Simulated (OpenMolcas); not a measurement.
# Tc³⁺ among point charges: CASSCF and CASPT2 levels and susceptibility, part 2 of 2

How does a field of 6 point charges split the states of Tc³⁺, and what χT follows?

OpenMolcas 26.06; ANO-RCC-VTZP, DKH2, active space 4 electrons in 5 orbitals (4d), orbitals: per spin and parity. Surroundings: 6 point charges of -1 e arranged as a tetragonal octahedron (D4h), 2.02 Å from the ion, with the axial distance 2.464 Å.

### Step 7. CASPT2: IPEA 0.25, imaginary shift 0.1 (closed shells correlated: 4s 4p)

File a.inp:

```
>>> COPY JOB001 $Project.JobIph
&CASPT2
Multistate=5 1 2 3 4 5
NoMult
Frozen=8 6
IPEA=0.25
Imaginary=0.1
MaxIter=60
WThr=0.0 0.3 0.05
PrWF=0.5
NoMix
>>> COPY JOB002 $Project.JobIph
&CASPT2
Multistate=45 1 2 3 4 5 6 7 8 9 10 11 12 13 14 15 16 17 18 19 20 21 22
23 24 25 26 27 28 29 30 31 32 33 34 35 36 37 38 39 40 41 42 43 44 45
NoMult
Frozen=8 6
IPEA=0.25
Imaginary=0.1
MaxIter=60
WThr=0.0 0.3 0.05
PrWF=0.5
NoMix
>>> COPY JOB003 $Project.JobIph
&CASPT2
Multistate=50 1 2 3 4 5 6 7 8 9 10 11 12 13 14 15 16 17 18 19 20 21 22
23 24 25 26 27 28 29 30 31 32 33 34 35 36 37 38 39 40 41 42 43 44 45 46
47 48 49 50
NoMult
Frozen=8 6
IPEA=0.25
Imaginary=0.1
MaxIter=60
WThr=0.0 0.3 0.05
PrWF=0.5
NoMix
```

On the command line:

```console
> OMP_NUM_THREADS=1 MOLCAS_MEM=1689 MOLCAS_PROJECT=a pymolcas a.inp > a.log
```

Log:

```text
Orbital specifications:
      -----------------------

      Symmetry species                           1   2
                                                ag  au
      Frozen orbitals                            8   6
      Inactive orbitals                          1   3
      Active orbitals                            5   0
      Secondary orbitals                        22  23
      Deleted orbitals                           0   0
      Number of basis functions                 36  32
Type of calculation                        SS-CASPT2
      Fock operator                              state-specific
      IPEA shift                                 0.25
      Real shift                                 0.00
      Imaginary shift                            0.10
      The input orbitals will be transformed to quasi-canonical
Reference energy:       -4285.1555868600
      E2 (Non-variational):      -0.3280350423
      Shift correction:          -0.0001252061
      E2 (Variational):          -0.3281602484
      Total energy:           -4285.4837471084
      Residual norm:              0.0000002583
      Reference weight:           0.94437
      Contributions to the CASPT2 correlation energy
      Active & Virtual Only:         -0.0390498980
      One Inactive Excited:          -0.1603846667
      Two Inactive Excited:          -0.1286004777
Reference energy:       -4285.1317050703
      E2 (Non-variational):      -0.3280051089
      Shift correction:          -0.0001233381
      E2 (Variational):          -0.3281284470
      Total energy:           -4285.4598335174
      Residual norm:              0.0000002994
      Reference weight:           0.94456
      Contributions to the CASPT2 correlation energy
      Active & Virtual Only:         -0.0389228015
      One Inactive Excited:          -0.1608989600
      Two Inactive Excited:          -0.1281833473
::    CASPT2 Root  1     Total energy:  -4285.48374711
::    CASPT2 Root  2     Total energy:  -4285.45983352
::    CASPT2 Root  3     Total energy:  -4285.45668634
::    CASPT2 Root  4     Total energy:  -4285.44722121
::    CASPT2 Root  5     Total energy:  -4285.44722121
Orbital specifications:
      -----------------------

      Symmetry species                           1   2
                                                ag  au
      Frozen orbitals                            8   6
      Inactive orbitals                          1   3
      Active orbitals                            5   0
      Secondary orbitals                        22  23
      Deleted orbitals                           0   0
      Number of basis functions                 36  32
Type of calculation                        SS-CASPT2
      Fock operator                              state-specific
      IPEA shift                                 0.25
      Real shift                                 0.00
      Imaginary shift                            0.10
      The input orbitals will be transformed to quasi-canonical
Reference energy:       -4285.0769111490
      E2 (Non-variational):      -0.3349587144
      Shift correction:          -0.0001441422
      E2 (Variational):          -0.3351028566
      Total energy:           -4285.4120140056
      Residual norm:              0.0000000911
      Reference weight:           0.94230
      Contributions to the CASPT2 correlation energy
      Active & Virtual Only:         -0.0446307498
      One Inactive Excited:          -0.1619240688
      Two Inactive Excited:          -0.1284038958
Reference energy:       -4285.0769111490
      E2 (Non-variational):      -0.3349587011
      Shift correction:          -0.0001441421
      E2 (Variational):          -0.3351028432
      Total energy:           -4285.4120139922
      Residual norm:              0.0000000911
      Reference weight:           0.94230
      Contributions to the CASPT2 correlation energy
      Active & Virtual Only:         -0.0446307366
      One Inactive Excited:          -0.1619240686
      Two Inactive Excited:          -0.1284038958
::    CASPT2 Root  1     Total energy:  -4285.41201401
::    CASPT2 Root  2     Total energy:  -4285.41201399
::    CASPT2 Root  3     Total energy:  -4285.40932606
::    CASPT2 Root  4     Total energy:  -4285.40823278
::    CASPT2 Root  5     Total energy:  -4285.40226119
::    CASPT2 Root  6     Total energy:  -4285.39866064
::    CASPT2 Root  7     Total energy:  -4285.39866068
::    CASPT2 Root  8     Total energy:  -4285.39955511
::    CASPT2 Root  9     Total energy:  -4285.39462423
::    CASPT2 Root 10     Total energy:  -4285.39462427
::    CASPT2 Root 11     Total energy:  -4285.39597792
::    CASPT2 Root 12     Total energy:  -4285.39086781
::    CASPT2 Root 13     Total energy:  -4285.38551436
::    CASPT2 Root 14     Total energy:  -4285.38218863
::    CASPT2 Root 15     Total energy:  -4285.38218864
::    CASPT2 Root 16     Total energy:  -4285.38500004
::    CASPT2 Root 17     Total energy:  -4285.38196951
::    CASPT2 Root 18     Total energy:  -4285.37840691
::    CASPT2 Root 19     Total energy:  -4285.37840693
::    CASPT2 Root 20     Total energy:  -4285.37527896
::    CASPT2 Root 21     Total energy:  -4285.37527897
::    CASPT2 Root 22     Total energy:  -4285.37747216
::    CASPT2 Root 23     Total energy:  -4285.37393394
::    CASPT2 Root 24     Total energy:  -4285.36665970
::    CASPT2 Root 25     Total energy:  -4285.36631539
::    CASPT2 Root 26     Total energy:  -4285.36631540
::    CASPT2 Root 27     Total energy:  -4285.36587348
::    CASPT2 Root 28     Total energy:  -4285.36011085
::    CASPT2 Root 29     Total energy:  -4285.35517511
::    CASPT2 Root 30     Total energy:  -4285.35517512
Orbital specifications:
      -----------------------

      Symmetry species                           1   2
                                                ag  au
      Frozen orbitals                            8   6
      Inactive orbitals                          1   3
      Active orbitals                            5   0
      Secondary orbitals                        22  23
      Deleted orbitals                           0   0
      Number of basis functions                 36  32
Type of calculation                        SS-CASPT2
      Fock operator                              state-specific
      IPEA shift                                 0.25
      Real shift                                 0.00
      Imaginary shift                            0.10
      The input orbitals will be transformed to quasi-canonical
Reference energy:       -4285.0385271638
      E2 (Non-variational):      -0.3407066986
      Shift correction:          -0.0001494459
      E2 (Variational):          -0.3408561446
      Total energy:           -4285.3793833083
      Residual norm:              0.0000000658
      Reference weight:           0.94041
      Contributions to the CASPT2 correlation energy
      Active & Virtual Only:         -0.0450593126
      One Inactive Excited:          -0.1703410978
      Two Inactive Excited:          -0.1253062883
Reference energy:       -4285.0380976730
      E2 (Non-variational):      -0.3400050971
      Shift correction:          -0.0001425718
      E2 (Variational):          -0.3401476689
      Total energy:           -4285.3782453420
      Residual norm:              0.0000000536
      Reference weight:           0.94105
      Contributions to the CASPT2 correlation energy
      Active & Virtual Only:         -0.0449903153
      One Inactive Excited:          -0.1684869295
      Two Inactive Excited:          -0.1265278523
::    CASPT2 Root  1     Total energy:  -4285.37938331
::    CASPT2 Root  2     Total energy:  -4285.37824534
::    CASPT2 Root  3     Total energy:  -4285.37824536
::    CASPT2 Root  4     Total energy:  -4285.37679076
::    CASPT2 Root  5     Total energy:  -4285.36894059
::    CASPT2 Root  6     Total energy:  -4285.36940741
::    CASPT2 Root  7     Total energy:  -4285.36841915
::    CASPT2 Root  8     Total energy:  -4285.36841915
::    CASPT2 Root  9     Total energy:  -4285.36594275
::    CASPT2 Root 10     Total energy:  -4285.35844645
::    CASPT2 Root 11     Total energy:  -4285.35964600
::    CASPT2 Root 12     Total energy:  -4285.35964600
::    CASPT2 Root 13     Total energy:  -4285.35716543
::    CASPT2 Root 14     Total energy:  -4285.34878043
::    CASPT2 Root 15     Total energy:  -4285.34729820
::    CASPT2 Root 16     Total energy:  -4285.34455595
::    CASPT2 Root 17     Total energy:  -4285.34455593
::    CASPT2 Root 18     Total energy:  -4285.35007097
::    CASPT2 Root 19     Total energy:  -4285.34822378
::    CASPT2 Root 20     Total energy:  -4285.33034644
::    CASPT2 Root 21     Total energy:  -4285.32784310
::    CASPT2 Root 22     Total energy:  -4285.32784309
::    CASPT2 Root 23     Total energy:  -4285.33350788
::    CASPT2 Root 24     Total energy:  -4285.32965625
::    CASPT2 Root 25     Total energy:  -4285.32851873
::    CASPT2 Root 26     Total energy:  -4285.32851873
::    CASPT2 Root 27     Total energy:  -4285.32879717
::    CASPT2 Root 28     Total energy:  -4285.32426633
::    CASPT2 Root 29     Total energy:  -4285.31208666
::    CASPT2 Root 30     Total energy:  -4285.32173668
```

This run: 25 s of run time, 1 thread, shared host.

SS-CASPT2: lowest energy less the reference's lowest, -0.3282 hartree; reference weights 0.927 to 0.945.

States without spin-orbit coupling:

| state | degeneracy | E (cm-1) | free-ion L (%) |
| --- | --- | --- | --- |
| 5B1 | 1 | 0 | D (100) |
| 5B2 | 1 | 5248 | D (100) |
| 5A1 | 1 | 5939 | D (100) |
| 5E | 2 | 8017 | D (100) |
| 3E | 2 | 15744 | H (61) |
| 3A2 | 1 | 16334 | H (78) |
| 3B1 | 1 | 16573 | H (82) |
| 3A1 | 1 | 17884 | H (71) |
| 3A2 | 1 | 18478 | P (53) |
| 3E | 2 | 18674 | H (47) |
| 3B1 | 1 | 19263 | F (72) |
| 3E | 2 | 19560 | H (52) |
| 3B2 | 1 | 20385 | H (74) |
| 3A2 | 1 | 21560 | H (71) |
| 3B2 | 1 | 21672 | F (55) |
| 3E | 2 | 22290 | H (42) |
| 3A1 | 1 | 22338 | G (69) |
| 1A1 | 1 | 22905 | I (87) |
| 3E | 2 | 23119 | G (56) |
| 1E | 2 | 23155 | I (72) |
| 3B1 | 1 | 23325 | G (58) |
| 1B1 | 1 | 23474 | I (89) |
| 3E | 2 | 23806 | F (58) |
| 3A1 | 1 | 24101 | G (99) |

With spin-orbit coupling:

```
E (cm-1)  Degeneracy  Label  2S+1               g
       0           1     A1     5                
       7           1     A2     5                
     180           2      E     5  0.00 0.00 3.21
     240           1     B1     5                
    5370           1     B2     5                
    5410           2      E     5  0.00 0.00 3.68
    5460           1     A1     5                
    5600           1     A2     5                
    5770           1     A1     5                
    5780           2      E     5  0.00 0.00 2.95
    6070           1     B1     5                
    6100           1     B2     5                
    7920           2      E     5  0.00 0.00 5.55
    8080           1     A2     5                
    8430           1     A1     5                
    8520           2      E     5  0.00 0.00 2.29
    8630           1     B1     5                
    8670           1     B2     5                
    8760           2      E     5  0.00 0.00 9.88
   15170           1     A1     3                
   15700           1     A2     3                
   15730           2      E     3  0.00 0.00 2.27
   15900           1     B2     3                
   16040           1     B1     3
```

Powder χT (cm³ K/mol): 0.51 at 2 K, 1.02 at 5 K, 1.29 at 10 K, 1.44 at 20 K, 1.69 at 50 K, 1.99 at 100 K, 2.18 at 150 K, 2.29 at 200 K, 2.36 at 250 K, 2.41 at 300 K.

### Step 8. The methods side by side

A. CASSCF
B. SS-CASPT2, IPEA 0.25, imaginary shift 0.1 (closed shells correlated: 4s 4p)

| method | ground state | first state of that spin (cm-1) | first gap with spin-orbit (cm-1) | χT at 300 K |
| --- | --- | --- | --- | --- |
| A | 5B1 | 5B2 5241 | 5.5 | 2.42 |
| B | 5B1 | 5B2 5248 | 7.3 | 2.41 |

### Step 9. Summary of results

This closing draws on all 2 parts.

| quantity | value |
| --- | --- |
| method | SS-CASPT2, IPEA 0.25, imaginary shift 0.1 (closed shells correlated: 4s 4p) |
| spin-free ground state | 5B1, 1-fold in its orbital part |
| first state of the same spin within the active space | 5B2 at 5250 cm⁻¹ |
| lowest level | 1-fold A1 |
| next level | 7.3 cm⁻¹ |
| χT at 300 K | 2.41 cm³ K/mol |
| effective moment at 300 K | 4.39 μB |

Cost by method:

| method | time of its own steps | time with the reference |
| --- | --- | --- |
| A. CASSCF | 33 s | 33 s |
| B. SS-CASPT2, IPEA 0.25, imaginary shift 0.1, +4s 4p | 25 s | 57 s |

Times are of one thread on a shared host.

**Reading.** The spin-free ground state (5B1) comes to 100 % from free-ion D terms and keeps the highest spin of the shell. χT at 300 K is 2.41, against 3.01 cm³ K/mol for the spin alone, so spin-orbit coupling lowers it. An active space of the d shell alone favours high spin; real ions in strong fields can be low spin. The field of point charges can differ much from that of real complexes. With metal d orbitals alone active, the gaps between spin states are rough; where two lie within a few thousand cm-1, their order is open. Point charges carry no covalency, so the field is a model and not that of real ligands.

Of two timed runs behind this, the shorter needed 25 s of wall time and the longer 33 s, on one thread (processor not recorded).
